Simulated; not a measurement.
# GdAlO3: from a guess to a relaxed structure

Where does this trial cell of GdAlO3 go when cell and atoms are let free?

Program: an electronic-structure code. Level of theory: DFT PBE, scalar-relativistic, plane waves, PAW. These are calculated values, not measurements.

1 further run of the same task is left out (it didn't finish).

**1. The system as given**

It takes space group Pm-3m (No. 221, cubic). Conventional cell: a = 3.995 Å, b = 3.995 Å, c = 3.995 Å, α = 90.00°, β = 90.00°, γ = 90.00°. Gd (site symmetry m-3m) is surrounded by 6 O at 2.00 Å. Al (site symmetry m-3m) has 12 O at 2.82 Å as nearest neighbours. O (site symmetry 4/mmm) is surrounded by 2 Gd at 2.00 Å and 4 Al at 2.82 Å.

As a file:

```cif
data_structure
_symmetry_space_group_name_H-M 'P 1'
_symmetry_Int_Tables_number 1
_cell_length_a 3.9948
_cell_length_b 3.9948
_cell_length_c 3.9948
_cell_angle_alpha 90.000
_cell_angle_beta 90.000
_cell_angle_gamma 90.000
_cell_volume 63.75
loop_
_atom_site_label
_atom_site_type_symbol
_atom_site_fract_x
_atom_site_fract_y
_atom_site_fract_z
_atom_site_occupancy
Gd1 Gd 0.00000 0.00000 0.00000 1
Al1 Al 0.50000 0.50000 0.50000 1
O1 O 0.00000 0.50000 0.00000 1
O2 O 0.00000 0.00000 0.50000 1
O3 O 0.50000 0.00000 0.00000 1
```

Recipe of the guess: species swapped into a database cell of CsAgBr3 (Pm-3m, No. 221), with Al on the Cs sites, Gd on the Ag sites and O on the Br sites. The dimensions are guesses.

**2. Probe: one point on a coarse mesh**

input.yaml

```yaml
crystal:
  lattice:
    - [3.99483274, 0.0, 0.0]
    - [0.0, 3.99483274, 0.0]
    - [0.0, 0.0, 3.99483274]
  atoms:
    - { symbol: Gd, position: [0.0, 0.0, 0.0], spin: 7.0 }
    - { symbol: Al, position: [0.5, 0.5, 0.5] }
    - { symbol: O, position: [0.0, 0.5, 0.0] }
    - { symbol: O, position: [0.0, 0.0, 0.5] }
    - { symbol: O, position: [0.5, 0.0, 0.0] }
basis:
  ecutwfc: 420
kpoints:
  mp_grid: { grid: [4, 4, 4] }
hamiltonian:
  xc: pbe
scf:
  occupations: { method: gaussian, width: 0.1 }
  lower_state_search: "off"
output:
  forces: true
  stress: true
  eigenvalues: true
  populations: true
magnetization:
  spin_polarized: true
```

Started as:

```console
> dft run input.yaml --threads 1 --pin off --max-ram 2560MiB --backend cpu --events-out ev --progress --plain --runs-dir out
```

The program printed (excerpt; [...] marks lines left out):

```text
Warning: RAYON_NUM_THREADS=1 ignored (pool sized by the plan → 1); use --threads N
Gd: projections on atomic orbitals take those of the free atom [Kr 4d10] 4f7 5s2 5p6 5d1 6s2, of charge +0.00 (hamiltonian.pseudopotentials.projection_atoms); the dataset's partial waves leave at most 2.5e-4 of an orbital's norm unspanned inside its sphere
[...]
Pseudopotentials: kind: paw
Pseudopotential: Gd, paw, valence charge 18, recommended cutoff 420 eV (normal), Gd.paw
Pseudopotential: Al, paw, valence charge 3, recommended cutoff 420 eV (normal), Al.paw
Pseudopotential: O, paw, valence charge 6, recommended cutoff 420 eV (normal), O.paw
Functional definition: PBE
[...]
Crystal: 5 atoms, lattice volume = 63.752 Å³
Basis set: ecut = 420 eV, 1237 PW (Γ), exchange–correlation on 54×54×54 points (8 copies of the dense FFT grid, shifted against one another)
Bands: 28, of which v1, the nominal top of the filled ones, is band 20 counted from 1 (19 counted from 0)
Symmetry: 48 space group operations
Space group: Pm-3m (ITA 221), of the structure as read, at distance tolerance 4.0e-5 Å
Magnetic group: BNS 221.92 (UNI 1594), of the structure as read, at distance tolerance 4.0e-5 Å
k-points: 10 of 64
[...]
Starting moments: Σ|m| = 7 μB on 1 of 5 sites
[...]
SCF converged after 19 iterations
Magnetization: 5.6791 μB (22.3396 up, 16.6604 down)
Absolute magnetization: 7.0120 μB (∫|ρ↑−ρ↓|, with the PAW one-centre terms)
Spin contamination: 0.6028 ħ² per cell (⟨S²⟩ above its minimum at these occupations)
Per-site moments (μB) at R_I (Å): [(6.079762163521906, 0.8239342526250001), (-0.13325491322416586, 1.165218994566015), (-0.16145126663697584, 0.8239342526250001), (-0.16145126663697715, 0.8239342526250001), (-0.1614512666369762, 0.8239342526250001)]
Free energy (F): -11569.864354 eV
[...]
E sigma→0 (E₀):  -11569.858631 eV
Entropy (-TS):   -0.011445 eV (-2.289 meV/atom)
Fermi energy:    9.474152 eV
[...]
--- Forces (eV/Å), atoms counted from 1 ---
  atom   1  Gd    -0.00000000    -0.00000000    -0.00000000
  atom   2  Al     0.00000000    -0.00000000    -0.00000000
  atom   3  O      0.00000000     0.00000000     0.00000000
  atom   4  O      0.00000000     0.00000000     0.00000000
  atom   5  O     -0.00000000    -0.00000000    -0.00000000
[...]
--- Stress (GPa, compression-positive) ---
       35.239567      -0.000000       0.000000
       -0.000000      35.239567       0.000000
        0.000000       0.000000      35.239567
  P = ⅓ Tr σ = 35.2396 GPa (352.396 kbar)
--- Band table (eV; the first three rows and the last of 20) ---
[... band rows left out ...]
[...]
--- Löwdin populations: 5 sites ---
  site symbol       q [e]    m [muB]
     0     Gd     17.5829     6.3313
     1     Al      2.0815    -0.1933
     2      O      6.4073    -0.1558
     3      O      6.4073    -0.1558
     4      O      6.4073    -0.1558
  spilling = 0.002915 (of n_electrons = 39.000000)
```

Wall time 3.9 s (1 thread of Intel Xeon 6975P-C (Granite Rapids), shared host); peak memory 0.35 GiB.

Per atom:

| atom | moment in the atom's sphere (μB) | Löwdin electrons |
| --- | --- | --- |
| Gd1 | 6.08 | 17.58 |
| Al2 | -0.13 | 2.08 |
| O3 | -0.16 | 6.41 |
| O4 | -0.16 | 6.41 |
| O5 | -0.16 | 6.41 |

The probe gives pressure 35.2 GPa, largest force 0.00 eV/Å, gap on this mesh none (metal). A guess like this is first relaxed loosely on the coarse mesh.

**3. Coarse relaxation**

Edit input.yaml of step 2 so:

```diff
@@ -27 +27,6 @@
   spin_polarized: true
+relax:
+  adjacent_minimum: "off"
+  f_tol: 0.04
+  max_steps: 70
+  cell: { stress_tol: 0.4 }
```

Started as:

```console
> dft run input.yaml --threads 1 --pin off --max-ram 2560MiB --backend cpu --events-out ev --progress --plain --runs-dir out
```

The program printed:

```text
Warning: RAYON_NUM_THREADS=1 ignored (pool sized by the plan → 1); use --threads N
Gd: projections on atomic orbitals take those of the free atom [Kr 4d10] 4f7 5s2 5p6 5d1 6s2, of charge +0.00 (hamiltonian.pseudopotentials.projection_atoms); the dataset's partial waves leave at most 2.5e-4 of an orbital's norm unspanned inside its sphere
Engine: dft, x86_64-unknown-linux-gnu
[... 5 set-up lines as earlier in the session ...]
  parameter kappa = 0.804
  parameter beta = 0.06672455060314922
  exchange = pbe_x(kappa = kappa, mu = beta*pi^2/3)
  correlation = pbe_c(beta = beta)
Crystal: 5 atoms, lattice volume = 63.752 Å³
Basis set: ecut = 420 eV, 1237 PW (Γ), exchange–correlation on 54×54×54 points (8 copies of the dense FFT grid, shifted against one another)
Bands: 28, of which v1, the nominal top of the filled ones, is band 20 counted from 1 (19 counted from 0)
[... 2 set-up lines as earlier in the session ...]
Magnetic group: BNS 221.92 (UNI 1594), of the structure as read, at distance tolerance 4.0e-5 Å
k-points: 10 of 64
Non-local potential: Gd, projectors of the file, l = 0: 3, l = 1: 2, l = 2: 2, l = 3: 3
Non-local potential: Al, projectors of the file, l = 0: 2, l = 1: 2, l = 2: 1
Non-local potential: O, projectors of the file, l = 0: 2, l = 1: 2, l = 2: 1
PAW form: soft (Blöchl's): semilocal exchange-correlation on the pseudo side does not see the compensation charge
PAW one-centre angular grid: Gd, 590 points (default); XC on 64 Gauss nodes
PAW one-centre angular grid: Al, 110 points (default); XC on 64 Gauss nodes
PAW one-centre angular grid: O, 110 points (default); XC on 64 Gauss nodes
Initial density: superposition of atomic densities (chi_scale 0.1, normalization cell, long waves kept (reshape's long-wave potential 0.00 eV rms))
Starting moments: Σ|m| = 7 μB on 1 of 5 sites
Initial wavefunctions: pseudopotential atomic-orbital guess
Functional: x = pbe(κ = 0.804, μ = 0.2195149727645171), c = pbe(β = 0.06672455060314922)
SCF iter   1: F=—  HF=-11574.036504 eV  |F-HF|=—  |Δ(HF+E_count)|=         —  Δρ=1.86e-1 (↑1.86e-1 ↓1.56e-1)  dr2=8.62e1  dr2_m=3.55e0  M=5.230 μB ∫|m|=5.232 μB  β_m=0.06  ethr=3.10e-3  ⟨swp⟩=5.7  Hψ=2147  notcnv=0
Mixer restart at iter 1: flushing history
preconditioner: auto → Kerker (q_TF=auto, 2.514 Å⁻¹)  [metal: Δε(μ)=0.035 eV  Ē_g=11.696 eV  σ=0.100 eV  W_gap=0.19  n_scr=18 (ndim 8)  ℏωp=28.3 eV  f_vac=0.000  D(μ)=9.62/eV (n_scr^D=170)]
spin=Collinear: Kerker preconditioning applied to the charge; magnetization (m = ρ↑ − ρ↓) channel mixes plain (no charge-response kernel on spin).
SCF iter   2: F=—  HF=-11571.192660 eV  |F-HF|=—  |Δ(HF+E_count)|=    2.84e0  Δρ=1.83e-1 (↑1.83e-1 ↓1.48e-1)  dr2=1.93e1  dr2_m=1.45e1  M=6.851 μB ∫|m|=6.851 μB  β_m=1.00  ethr=3.10e-3  ⟨swp⟩=3.7  Hψ=1129  notcnv=0  defer=67
SCF iter   3: F=—  HF=-11568.705044 eV  |F-HF|=—  |Δ(HF+E_count)|=    2.49e0  Δρ=9.79e-2 (↑6.13e-2 ↓9.79e-2)  dr2=2.63e1  dr2_m=3.29e-1  M=5.572 μB ∫|m|=5.720 μB  β_m=0.14  ethr=3.10e-3  ⟨swp⟩=2.8  Hψ=1259  notcnv=0  defer=43
Mixer restart at iter 3: flushing history
SCF iter   4: F=—  HF=-11568.363554 eV  |F-HF|=—  |Δ(HF+E_count)|=   3.41e-1  Δρ=4.67e-2 (↑3.19e-2 ↓4.67e-2)  dr2=3.53e0  dr2_m=4.99e-1  M=6.139 μB ∫|m|=6.458 μB  β_m=0.39  ethr=3.10e-3  ⟨swp⟩=3.4  Hψ=1127  notcnv=0  defer=41
Mixer restart at iter 4: flushing history
SCF iter   5: F=—  HF=-11568.472361 eV  |F-HF|=—  |Δ(HF+E_count)|=   1.09e-1  Δρ=3.37e-2 (↑2.86e-2 ↓3.37e-2)  dr2=3.14e0  dr2_m=2.44e-1  M=6.078 μB ∫|m|=6.534 μB  β_m=0.90  ethr=3.10e-3  ⟨swp⟩=2.0  Hψ=797  notcnv=0  defer=31
Mixer restart at iter 5: flushing history
SCF iter   6: F=—  HF=-11568.879536 eV  |F-HF|=—  |Δ(HF+E_count)|=   4.07e-1  Δρ=2.20e-2 (↑2.20e-2 ↓1.87e-2)  dr2=2.29e0  dr2_m=3.49e-2  M=5.966 μB ∫|m|=6.692 μB  β_m=1.00  ethr=3.10e-3  ⟨swp⟩=2.2  Hψ=765  notcnv=0  defer=31
SCF iter   7: F=—  HF=-11569.489607 eV  |F-HF|=—  |Δ(HF+E_count)|=   6.10e-1  Δρ=8.17e-2 (↑8.17e-2 ↓2.17e-2)  dr2=6.77e0  dr2_m=6.35e-1  M=5.298 μB ∫|m|=6.135 μB  β_m=0.19  ethr=3.10e-3  ⟨swp⟩=3.2  Hψ=1359  notcnv=0  defer=21
Mixer restart at iter 7: flushing history
SCF iter   8: F=—  HF=-11569.514880 eV  |F-HF|=—  |Δ(HF+E_count)|=   2.53e-2  Δρ=3.07e-2 (↑3.07e-2 ↓6.47e-3)  dr2=7.31e-1  dr2_m=1.04e-1  M=5.885 μB ∫|m|=6.828 μB  β_m=0.49  ethr=3.10e-3  ⟨swp⟩=3.2  Hψ=1193  notcnv=0  defer=24
Mixer restart at iter 8: flushing history
SCF iter   9: F=—  HF=-11569.480324 eV  |F-HF|=—  |Δ(HF+E_count)|=   3.46e-2  Δρ=8.14e-3 (↑6.53e-3 ↓8.14e-3)  dr2=2.83e-2  dr2_m=2.36e-2  M=5.692 μB ∫|m|=6.831 μB  β_m=0.38  ethr=1.88e-3  ⟨swp⟩=2.4  Hψ=879  notcnv=0  defer=24
Mixer restart at iter 9: flushing history
SCF iter  10: F=—  HF=-11569.542553 eV  |F-HF|=—  |Δ(HF+E_count)|=   6.22e-2  Δρ=6.97e-3 (↑4.90e-3 ↓6.97e-3)  dr2=5.26e-2  dr2_m=8.69e-3  M=5.650 μB ∫|m|=6.852 μB  β_m=0.13  ethr=7.27e-5  ⟨swp⟩=1.6  Hψ=655  notcnv=0  defer=24
Mixer restart at iter 10: flushing history
spin-set hold released at iteration 10 (site moments contracting): the magnetisation degrees of freedom join the quasi-Newton model from the next iteration; the mixer history was flushed
SCF iter  11: F=—  HF=-11569.618829 eV  |F-HF|=—  |Δ(HF+E_count)|=   7.63e-2  Δρ=6.54e-3 (↑4.26e-3 ↓6.54e-3)  dr2=3.83e-2  dr2_m=8.62e-3  M=5.659 μB ∫|m|=6.870 μB  β_m=0.30  ethr=7.27e-5  ⟨swp⟩=1.5  Hψ=613  notcnv=0  defer=24
SCF iter  12: F=—  HF=-11569.861624 eV  |F-HF|=—  |Δ(HF+E_count)|=   2.43e-1  Δρ=3.15e-3 (↑2.30e-3 ↓3.15e-3)  dr2=1.41e-2  dr2_m=1.42e-3  M=5.644 μB ∫|m|=6.983 μB  β_m=0.27  ethr=7.27e-5  ⟨swp⟩=2.5  Hψ=1116  notcnv=0  defer=24
SCF iter  13: F=—  HF=-11569.863579 eV  |F-HF|=—  |Δ(HF+E_count)|=   1.96e-3  Δρ=5.49e-3 (↑5.49e-3 ↓1.46e-3)  dr2=1.47e-2  dr2_m=6.19e-3  M=5.725 μB ∫|m|=6.996 μB  β_m=0.21  ethr=3.63e-5  ⟨swp⟩=2.0  Hψ=875  notcnv=0  defer=24
SCF iter  14: F=—  HF=-11569.862941 eV  |F-HF|=—  |Δ(HF+E_count)|=   6.38e-4  Δρ=3.90e-3 (↑3.90e-3 ↓1.32e-3)  dr2=6.64e-3  dr2_m=3.51e-3  M=5.712 μB ∫|m|=6.996 μB  β_m=0.61  ethr=3.63e-5  ⟨swp⟩=1.5  Hψ=710  notcnv=0  defer=24
SCF iter  15: F=—  HF=-11569.864039 eV  |F-HF|=—  |Δ(HF+E_count)|=   1.10e-3  Δρ=2.20e-3 (↑2.20e-3 ↓3.74e-4)  dr2=4.20e-3  dr2_m=5.74e-4  M=5.707 μB ∫|m|=7.008 μB  β_m=0.53  ethr=1.70e-5  ⟨swp⟩=2.9  Hψ=867  notcnv=0  defer=24
SCF iter  16: F=—  HF=-11569.863709 eV  |F-HF|=—  |Δ(HF+E_count)|=   3.31e-4  Δρ=2.35e-4 (↑2.35e-4 ↓1.84e-4)  dr2=2.20e-5  dr2_m=2.02e-5  M=5.683 μB ∫|m|=7.008 μB  β_m=0.77  ethr=1.08e-5  ⟨swp⟩=1.6  Hψ=609  notcnv=0  defer=24
SCF iter  17: F=—  HF=-11569.864357 eV  |F-HF|=—  |Δ(HF+E_count)|=   6.48e-4  Δρ=2.63e-4 (↑2.63e-4 ↓1.84e-4)  dr2=8.13e-5  dr2_m=1.01e-5  M=5.678 μB ∫|m|=7.010 μB  β_m=0.77  ethr=5.63e-8  ⟨swp⟩=2.0  Hψ=930  notcnv=0  defer=24
SCF iter  18: F=—  HF=-11569.864354 eV  |F-HF|=—  |Δ(HF+E_count)|=   2.88e-6  Δρ=8.52e-5 (↑8.52e-5 ↓2.95e-5)  dr2=6.37e-6  dr2_m=9.87e-7  M=5.678 μB ∫|m|=7.012 μB  β_m=0.88  ethr=5.63e-8  ⟨swp⟩=2.3  Hψ=871  notcnv=0  defer=24
SCF iter  19: F=-11569.864354 eV  HF=-11569.864354 eV  |F-HF|=2.23e-8  |Δ(HF+E_count)|=   9.64e-8  Δρ=6.38e-6 (↑6.38e-6 ↓4.16e-6)  dr2=5.15e-8  dr2_m=5.39e-9  M=5.679 μB ∫|m|=7.012 μB  ethr=2.56e-10  ⟨swp⟩=8.6  Hψ=2635  notcnv=0
SCF 1 converged in 19 iterations: F = -11569.864354 eV  dr2 = 5.15e-8
relax step   1: F+E_penalty+E_count = -11569.86435387 eV  Δ(F+E_penalty+E_count) = +0.000e0 eV  max|allowed force component| = 6.431e-30 eV/Å  Δτ_max = 0.0000 Å  P = +35.240 GPa  Ω = 63.752 Å³  (19 SCF iters, dr2 threshold 1.00e-7 eV, accepted)
[... from here on, the SCF cycles and remarks between the steps are left out ...]
relax step   2: F+E_penalty+E_count = -11571.05661579 eV  Δ(F+E_penalty+E_count) = -1.192e0 eV  max|allowed force component| = 1.371e-30 eV/Å  Δτ_max = 0.0000 Å  P = +8.097 GPa  Ω = 73.368 Å³  energy of the carried Pulay correction = -2.987e-2 eV  (11 SCF iters, dr2 threshold 5.00e-7 eV, accepted)
relax step   3: F+E_penalty+E_count = -11571.14865730 eV  Δ(F+E_penalty+E_count) = -9.204e-2 eV  max|allowed force component| = 1.699e-30 eV/Å  Δτ_max = 0.0000 Å  P = +1.586 GPa  Ω = 76.819 Å³  energy of the carried Pulay correction = -3.959e-2 eV  (10 SCF iters, dr2 threshold 5.00e-7 eV, accepted)
relax step   4: F+E_penalty+E_count = -11571.15069153 eV  Δ(F+E_penalty+E_count) = -2.034e-3 eV  max|allowed force component| = 2.188e-30 eV/Å  Δτ_max = 0.0000 Å  P = -0.045 GPa  Ω = 77.831 Å³  energy of the carried Pulay correction = -4.236e-2 eV  (7 SCF iters, dr2 threshold 5.00e-7 eV, accepted)
relax step   5: F+E_penalty+E_count = -11571.28928355 eV  Δ(F+E_penalty+E_count) = -1.386e-1 eV  max|allowed force component| = 5.446e-30 eV/Å  Δτ_max = 0.0000 Å  P = +2.514 GPa  Ω = 77.831 Å³  stress off target by 2.51e0 GPa  SCF on the basis re-selected at this cell (its energy is not comparable with the rows above)  (8 SCF iters)
relax step   6: F+E_penalty+E_count = -11571.29954100 eV  Δ(F+E_penalty+E_count) = -1.026e-2 eV  max|allowed force component| = 2.959e-30 eV/Å  Δτ_max = 0.0000 Å  P = +0.542 GPa  Ω = 79.486 Å³  energy of the carried Pulay correction = -5.261e-3 eV  (7 SCF iters, dr2 threshold 5.00e-7 eV, accepted)
relax step   7: F+E_penalty+E_count = -11571.29861856 eV  Δ(F+E_penalty+E_count) = +9.224e-4 eV  max|allowed force component| = 1.807e-30 eV/Å  Δτ_max = 0.0000 Å  P = -0.002 GPa  Ω = 79.983 Å³  energy of the carried Pulay correction = -7.022e-3 eV  (6 SCF iters, dr2 threshold 5.00e-7 eV, accepted)
relax step   8: F+E_penalty+E_count = -11571.30563881 eV  Δ(F+E_penalty+E_count) = -7.020e-3 eV  max|allowed force component| = 2.748e-30 eV/Å  Δτ_max = 0.0000 Å  P = +0.030 GPa  Ω = 79.983 Å³  stress off target by 3.04e-2 GPa  SCF on the basis re-selected at this cell (its energy is not comparable with the rows above)  (6 SCF iters)
basis re-selected at this cell: Δ(F+E_penalty+E_count) = -7.020e-3 eV, ΔP = +0.033 GPa vs the last step (what re-selecting the basis moved, of the pressure what is left beyond the Pulay correction that the steps carried, after the strain that the cell walked since its last selection, with what the two solves' SCF thresholds leave and, on support functions, any second-order correction that the steps lacked; it is no measure of the basis error at this ecutwfc). This SCF's stress stands 3.04e-2 GPa from its target on what of the cell is left free (relax.cell.stress_tol is 4.00e-1 GPa) and its largest allowed force component is 2.75e-30 eV/Å (relax.f_tol is 4.00e-2 eV/Å): within both
SCF converged after 6 iterations
Magnetization: 5.6201 μB (22.3100 up, 16.6900 down)
Absolute magnetization: 7.6272 μB (∫|ρ↑−ρ↓|, with the PAW one-centre terms)
Spin contamination: 0.9021 ħ² per cell (⟨S²⟩ above its minimum at these occupations)
Per-site moments (μB) at R_I (Å): [(6.4168877703905505, 0.8886423931394133), (-0.15238619738773138, 1.256730124477442), (-0.2645388567051336, 0.8886423931394133), (-0.2645388567051342, 0.8886423931394133), (-0.26453885670513544, 0.8886423931394133)]
Free energy (F): -11571.305639 eV
Harris-Foulkes:  -11571.305639 eV  (|F-HF|=3.07e-10)
Internal energy: -11571.295340 eV  (E = F + TS)
E sigma→0 (E₀):  -11571.300489 eV
Entropy (-TS):   -0.010299 eV (-2.060 meV/atom)
Fermi energy:    6.083183 eV
--- Per-component energies (eV) ---
  E_band       = -92.196472
  E_kinetic    = 951.607419
  E_local      = -4139.165132  (includes V_loc(G=0)·N_el)
  E_nonlocal   = 432.545500
  E_hartree    = 1716.888843
  E_xc         = -495.315344
  E_vxc        = -565.247234  (∫ρ·V_xc dr)
  E_paw        = -7382.973380  (= ΣΔE_a)
  E_vpaw       = -205.722264  (= ΣTr[D̂ρ^β])
  E_aug_tail   = 0.007103  (compensation charges beyond the density's cutoff)
  E_ewald      = -2654.890350
  E_smearing   = -0.010299  (= −TS)
  E_closure    = 0.000000  (closes the sum)
  Σ components = -11571.305639   (vs F -11571.305639, Δ=0.00e0)
--- Forces (eV/Å), atoms counted from 1 ---
  atom   1  Gd    -0.00000000     0.00000000     0.00000000
  atom   2  Al     0.00000000    -0.00000000     0.00000000
  atom   3  O      0.00000000     0.00000000    -0.00000000
  atom   4  O      0.00000000     0.00000000    -0.00000000
  atom   5  O     -0.00000000    -0.00000000    -0.00000000
  max |Σ_I F_I| component: 4.67e-30 eV/Å
--- Stress (GPa, compression-positive) ---
        0.030444      -0.000000      -0.000000
       -0.000000       0.030444       0.000000
       -0.000000       0.000000       0.030444
  P = ⅓ Tr σ = 0.0304 GPa (0.304 kbar)
--- Band table (eV; the first three rows and the last of 20) ---
  k-point 0 ↑: bands = ["-35.6294", "-13.3564", "-13.3564", "-13.3564", "-10.0617", "-9.8471", "-9.8471", "3.7723", "3.7824", "3.7824", "3.7824", "4.0789", "4.0789", "4.0789", "4.5527", "4.6436", "4.6436", "4.6436", "5.8041", "5.8041", "5.8041", "7.0806", "7.0806", "7.0806", "11.6673", "11.6673", "11.6673", "12.1353"]
[... 3 lines left out ...]
--- Relaxed structure (6 steps of the walk, 6 accepted, 2 SCFs on fresh bases) ---
  F+E_penalty+E_count = -11571.30563881 eV   max|allowed force component| = 2.748e-30 eV/Å   (the final SCF, on the basis selected at the relaxed cell)
  cell:  # Å, volume = 79.9833 Å³
    - [4.308569178857762, 8.425943506694155e-34, -1.0592614694129797e-33]
    - [8.425943506694155e-34, 4.308569178857762, 0.0]
    - [-1.1876567990387953e-33, 0.0, 4.308569178857762]
  atoms:
    - { symbol: Gd, position: [-4.8712720689325553e-36, -4.017543974364812e-37, 5.021929967964062e-37] }
    - { symbol: Al, position: [0.5, 0.5, 0.5] }
    - { symbol: O, position: [-3.113596580143532e-36, 0.5, -7.532894951955229e-37] }
    - { symbol: O, position: [-1.1048245929564158e-36, -1.4061403910392163e-36, 0.5] }
    - { symbol: O, position: [0.5, -1.9083333878284655e-36, -1.3898376492479417e-48] }
--- Löwdin populations: 5 sites ---
  site symbol       q [e]    m [muB]
     0     Gd     17.2978     6.6446
     1     Al      2.1408    -0.1940
     2      O      6.4846    -0.2802
     3      O      6.4846    -0.2802
     4      O      6.4846    -0.2802
  spilling = 0.002761 (of n_electrons = 39.000000)
```

Wall time 17 s (1 thread of Intel Xeon 6975P-C (Granite Rapids), shared host); peak memory 0.42 GiB.

Relaxation path:

| step | E - E(step 1) (eV/cell) | largest force component (eV/Å) | pressure (GPa) | volume (Å³) |
| --- | --- | --- | --- | --- |
| 1 | 0.0000 | 0.0000 | 35.24 | 63.75 |
| 2 | -1.1923 | 0.0000 | 8.10 | 73.37 |
| 3 | -1.2843 | 0.0000 | 1.59 | 76.82 |
| 4 | -1.2863 | 0.0000 | -0.05 | 77.83 |
| 5 | -1.4249 | 0.0000 | 2.51 | 77.83 |
| 6 | -1.4352 | 0.0000 | 0.54 | 79.49 |
| 7 | -1.4343 | 0.0000 | 0.00 | 79.98 |
| 8 | -1.4413 | 0.0000 | 0.03 | 79.98 |

Step 1 is the start. Steps 5, 8 each repeat the geometry before them on a plane-wave basis chosen anew, so the energy can jump there without any move.

|  | before | after | change |
| --- | --- | --- | --- |
| a (Å) | 3.995 | 4.309 | +7.9 % |
| b (Å) | 3.995 | 4.309 | +7.9 % |
| c (Å) | 3.995 | 4.309 | +7.9 % |
| volume (Å³/atom) | 12.75 | 16.00 | +25.5 % |
| shortest distance (Å) | 1.997 | 2.154 | +7.9 % |
| space group (0.01 Å) | Pm-3m | Pm-3m | same |

The run keeps the 48 symmetry operations of the start, so it could not have lowered the symmetry.

Per atom:

```csv
atom,moment in the atom's sphere (μB),Löwdin electrons
Gd1,6.42,17.30
Al2,-0.15,2.14
O3,-0.26,6.48
O4,-0.26,6.48
O5,-0.26,6.48
```

[end of part 1 of 2]
